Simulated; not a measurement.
# YSi: single points about a listed cell, part 2 of 2

A set of self-consistent runs on YSi under further strains and shifts, swapped elements, distortions that keep the symmetry, other functionals, to map its energy surface near the listed cell.

DFT PBE, scalar-relativistic, plane waves, PAW. The steps go on from the part before.

### Step 8. A change within the space group

The change: strain xx, yy, zz, yz, xz, xy = -1.6, +3.3, +5.6, +0.0, +0.0, +0.0 %; atoms moved by 0.10 Å root mean square, at most 0.14 Å.

Input file input.yaml:

```yaml
crystal:
  lattice:
    - [2.1091776949, -5.4558663419, 0.0]
    - [2.1091776949, 5.4558663419, 0.0]
    - [0.0, 0.0, 4.0468061547]
  atoms:
    - { symbol: "Y", position: [0.138181315, 0.861818685, 0.25] }
    - { symbol: "Y", position: [0.861818685, 0.138181315, 0.75] }
    - { symbol: Si, position: [0.4113190371, 0.5886809629, 0.25] }
    - { symbol: Si, position: [0.5886809629, 0.4113190371, 0.75] }
basis:
  ecutwfc: 420
kpoints:
  mp_grid: { grid: [10, 10, 12] }
hamiltonian:
  xc: pbe
scf:
  occupations: { method: gaussian, width: 0.1 }
output:
  forces: true
  stress: true
  eigenvalues: true
  write_density: true
  write_potential: true
  elf: true
  volumetric_format: npy
```

Command:

```sh
$ dft run input.yaml --threads 1 --pin off --max-ram 1331MiB --backend cpu --events-out ev --progress --plain --runs-dir out
```

What it wrote (excerpt; [...] marks lines left out):

```text
Warning: RAYON_NUM_THREADS=1 ignored (pool sized by the plan → 1); use --threads N
[...]
Pseudopotentials: kind: paw
Pseudopotential: Y, paw, valence charge 11, recommended cutoff 420 eV (normal), Y.paw
Pseudopotential: Si, paw, valence charge 4, recommended cutoff 420 eV (normal), Si.paw
Functional definition: PBE
[...]
Crystal: 4 atoms, lattice volume = 93.136 Å³
Basis set: ecut = 420 eV, 1817 PW (Γ), exchange–correlation on 80×80×60 points (8 copies of the dense FFT grid, shifted against one another)
Bands: 19, of which v1, the nominal top of the filled ones, is band 15 counted from 1 (14 counted from 0)
Symmetry: 8 space group operations
Space group: Cmcm (ITA 63), of the structure as read, at distance tolerance 4.5e-5 Å
k-points: 217 of 1200
[...]
SCF iter   1: F=—  HF=-8972.122196 eV  |F-HF|=—  |Δ(HF+E_count)|=         —  Δρ=2.13e-3  dr2=5.80e-3  ethr=1.77e-3  ⟨swp⟩=5.7  Hψ=20813  notcnv=0
[...]
SCF converged after 6 iterations
Free energy (F): -8972.120657 eV
[...]
E sigma→0 (E₀):  -8972.114978 eV
Entropy (-TS):   -0.011359 eV (-2.840 meV/atom)
Fermi energy:    9.468260 eV
[...]
--- Forces (eV/Å), atoms counted from 1 ---
  atom   1  Y      0.00000000     0.16546354     0.00000000
  atom   2  Y      0.00000000    -0.16546354     0.00000000
  atom   3  Si     0.00000000    -0.85029656     0.00000000
  atom   4  Si     0.00000000     0.85029656     0.00000000
[...]
--- Stress (GPa, compression-positive) ---
       -1.912731       0.000000       0.000000
        0.000000      -6.106270       0.000000
        0.000000       0.000000      -5.370788
  P = ⅓ Tr σ = -4.4633 GPa (-44.633 kbar)
--- Band table (eV; the first three rows and the last of 217) ---
  k-point 0: bands = ["-32.8244", "-32.7841", "-13.0191", "-12.8415", "-12.8297", "-12.7817", "-12.7139", "-12.7002", "-0.0039", "3.3159", "6.8793", "8.0896", "8.4170", "8.6273", "9.9033", "10.2213", "10.9112", "11.9044", "11.9301"]
[...]
```

It took 34 s on 1 thread of an Arm CPU, shared host; peak memory 0.55 GiB.

Axes a, b and c in the maps are those of this run's conventional cell (a, b, c = 4.218, 10.912, 4.047 Å).

Density in a lattice plane of the grid's cell (edges 10.91 and 4.05 Å, at 0.000 of the third edge), which holds Y and Si.

Ten even steps from '0' (0.06 e/Å³) to '9' (3.57 e/Å³):
```
004872000000000000000000
017994000000000000000000
004872000000000000000000
000100000000000000000100
000000000000000000027840
000000000000000000049971
000000000000000000027840
000100000000000000000100
```
Columns run along the first of these edges and rows up along the second, over one cell in 24 and 8 even steps from the bottom left corner. Atoms in the plane (fractional): Y at (0.86, 0.25), Y at (0.14, 0.75), Si at (0.59, 0.25), Si at (0.41, 0.75).

ELF in the same plane.

Ten even steps from '0' (0.08) to '9' (0.85):
```
019997069646754555300012
049479068452631234321233
019997069646754555300012
001430168887778886103410
021000355545764696079991
033212343213625486097494
021000355545764696079991
001430168887778886103410
```
Columns run along the first of these edges and rows up along the second, over one cell in 24 and 8 even steps from the bottom left corner. Atoms in the plane (fractional): Y at (0.86, 0.25), Y at (0.14, 0.75), Si at (0.59, 0.25), Si at (0.41, 0.75).

Both are smooth fields of the valence electrons: close to the nuclei they are not physical.

The highest ELF values outside the cores: 0.85 beside Si, off the lines to its neighbours, 1.0 Å from Si.

### Step 9. Another functional, on a distorted cell: LDA

The change: strain xx, yy, zz, yz, xz, xy = -2.7, -2.7, -2.7, +0.0, +0.0, +0.0 %.

Input file input.yaml:

```yaml
crystal:
  lattice:
    - [2.084958416, -5.1399495047, 0.0]
    - [2.084958416, 5.1399495047, 0.0]
    - [0.0, 0.0, 3.7293028525]
  atoms:
    - { symbol: "Y", position: [0.14062782, 0.85937218, 0.25] }
    - { symbol: "Y", position: [0.85937218, 0.14062782, 0.75] }
    - { symbol: Si, position: [0.42447612, 0.57552388, 0.25] }
    - { symbol: Si, position: [0.57552388, 0.42447612, 0.75] }
basis:
  ecutwfc: 420
kpoints:
  mp_grid: { grid: [10, 10, 12] }
hamiltonian:
  xc: lda
scf:
  occupations: { method: gaussian, width: 0.1 }
output:
  forces: true
  stress: true
  eigenvalues: true
```

Command:

```sh
$ dft run input.yaml --threads 1 --pin off --max-ram 1331MiB --backend cpu --events-out ev --progress --plain --runs-dir out
```

What it wrote (excerpt; [...] marks lines left out):

```text
Warning: RAYON_NUM_THREADS=1 ignored (pool sized by the plan → 1); use --threads N
[...]
Pseudopotentials: kind: paw
Pseudopotential: Y, paw, valence charge 11, recommended cutoff 420 eV (normal), Y.paw
Pseudopotential: Si, paw, valence charge 4, recommended cutoff 420 eV (normal), Si.paw
Functional definition: SPW92
[...]
Crystal: 4 atoms, lattice volume = 79.931 Å³
Basis set: ecut = 420 eV, 1567 PW (Γ)
Bands: 19, of which v1, the nominal top of the filled ones, is band 15 counted from 1 (14 counted from 0)
Symmetry: 8 space group operations
Space group: Cmcm (ITA 63), of the structure as read, at distance tolerance 4.3e-5 Å
k-points: 217 of 1200
[...]
SCF iter   1: F=—  HF=-8712.145989 eV  |F-HF|=—  |Δ(HF+E_count)|=         —  Δρ=5.39e-3  dr2=1.16e-2  ethr=1.77e-3  ⟨swp⟩=5.4  Hψ=21258  notcnv=0
[...]
SCF iter   6: F=-8712.142462 eV  HF=-8712.142462 eV  |F-HF|=6.84e-10  |Δ(HF+E_count)|=   3.02e-9  Δρ=2.58e-6  dr2=5.56e-9  ethr=3.33e-10  ⟨swp⟩=5.3  Hψ=16868  notcnv=0
[...]
SCF converged after 6 iterations
Free energy (F): -8712.142462 eV
[...]
E sigma→0 (E₀):  -8712.136412 eV
Entropy (-TS):   -0.012099 eV (-3.025 meV/atom)
Fermi energy:    11.201800 eV
[...]
--- Forces (eV/Å), atoms counted from 1 ---
  atom   1  Y      0.00000000    -0.03715993     0.00000000
  atom   2  Y      0.00000000     0.03715993     0.00000000
  atom   3  Si     0.00000000     0.12607957     0.00000000
  atom   4  Si     0.00000000    -0.12607957     0.00000000
[...]
--- Stress (GPa, compression-positive) ---
        2.925138       0.000000       0.000000
        0.000000       2.976690       0.000000
        0.000000       0.000000       3.757134
  P = ⅓ Tr σ = 3.2197 GPa (32.197 kbar)
--- Band table (eV; the first three rows and the last of 217) ---
  k-point 0: bands = ["-30.5829", "-30.4951", "-10.9917", "-10.7481", "-10.6596", "-10.6480", "-10.4455", "-10.4257", "0.5717", "5.1779", "8.4595", "8.8534", "9.6120", "9.8083", "11.4898", "12.1257", "13.0859", "13.9308", "13.9630"]
[...]
```

Wall time 20 s (1 thread of an Arm CPU, shared host); peak memory 0.51 GiB.

### Step 10. All points side by side

What follows sums up all 2 parts.

```
step                                               case  energy (meV/atom)  pressure (GPa)  largest force (eV/Å)  gap on the mesh (eV)
   2               a distortion that keeps the symmetry               +0.0            10.4                  1.90                  0.00
   4                     a distortion of lower symmetry              +7.2*            13.7                  1.60                  0.00
   6  substitution of an element, cell strained: Y → Sc                n/a             7.5                  2.72                  0.00
   7                    a change within the space group              -54.1            -8.0                  0.61                  0.00
   8                    a change within the space group              -75.0            -4.5                  0.85                  0.00
   9       another functional, on a distorted cell: LDA                n/a             3.2                  0.13                  0.00
```

Energies are counted from step 2, with the smearing taken to zero; a star marks another k mesh, which can shift energies by itself, so starred rows don't rank against the others. Other atoms or functionals have another zero of energy (n/a). A gap of 0.00 means none on the mesh at this level.

**Reading.** Among the distorted cells of the listed formula and level the largest force, 1.90 eV/Å, comes in step 2, shared by 2 atoms. The pressure is 13.7 GPa in the smallest cell and -8.0 GPa in the largest; between them shape and moved atoms count too. The distorted cells of the listed formula and level show no gap on the mesh.
